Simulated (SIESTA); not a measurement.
## Cu3O2 under changes of volume

One of the cells (12.268 Å³/atom); the others are scaled copies at fixed shape and fractional positions:

```
Cu O
1.0
    -2.03638    2.03638    3.69795
     2.03638   -2.03638    3.69795
     2.03638    2.03638   -3.69795
Cu O
3 2
Direct
  0.00000 0.00000 0.00000
  0.75000 0.25000 0.50000
  0.25000 0.75000 0.50000
  0.50000 0.00000 0.50000
  0.00000 0.50000 0.50000
```

The cell comes from a database or a generator and needn't be the stable form of this composition.

```yaml
Program: SIESTA 5.4.2
Functional: PBE
Potentials_or_basis: PseudoDojo 0.4 standard (PBE files)
Basis: DZP (energy shift 0.003 Ry; two zetas on semicore shells)
Grid_cutoff: 800 Ry
Energy_shift: 0.003 Ry
k_mesh: 9 × 9 × 9
Occupations: fermi-dirac, width 0.05 eV
Spin: no spin polarisation
```

| volume (Å³/atom) | energy over the lowest point (meV/atom) | pressure (GPa) |
| --- | --- | --- |
| 11.306 | ? | ? |
| 11.546 | 15.46 | 7.9 |
| 11.787 | 6.00 | 4.8 |
| 12.268 | 0.00 | -0.7 |
| 12.508 | 2.97 | -3.0 |
| 12.749 | 8.97 | -4.9 |

Problem. What does the run at 11.306 Å³/atom give?

Solution. Energy over the lowest point 29.91 meV/atom; pressure 11.6 GPa.

Worked out: A Birch-Murnaghan fit of order 3 (a polynomial in V^(-2/3)) to the other rows has its minimum at 12.20 Å³/atom with B0 = V·E''(V) = 128 GPa and B' = 4.2 at fixed shape and positions, which overstates the stiffness. It gives 29.95 meV/atom at 11.306 Å³/atom, against the run's 29.91, and -dE/dV = 11.5 GPa, against 11.6.

Energies are extrapolated to zero smearing.

Caveats: short orbitals over semicore shells can move pressures by several GPa; the basis of atomic orbitals isn't converged, which shifts pressures, moduli and gaps; an odd number of electrons without spin polarisation forces a metal; a magnetic or distorted state may lie lower; the run has no spin polarisation.

Cost: 6 timed runs behind this (PBE single point; inputs of 5 atoms) took 2.2 to 2.8 min of wall time each (median 2.6 min), on one thread of AMD EPYC 7R43 (Zen 3). Launch command of the longest: `siesta < Cu3O2.fdf > Cu3O2.out 2>&1`. The hosts were shared, so the times are rough.
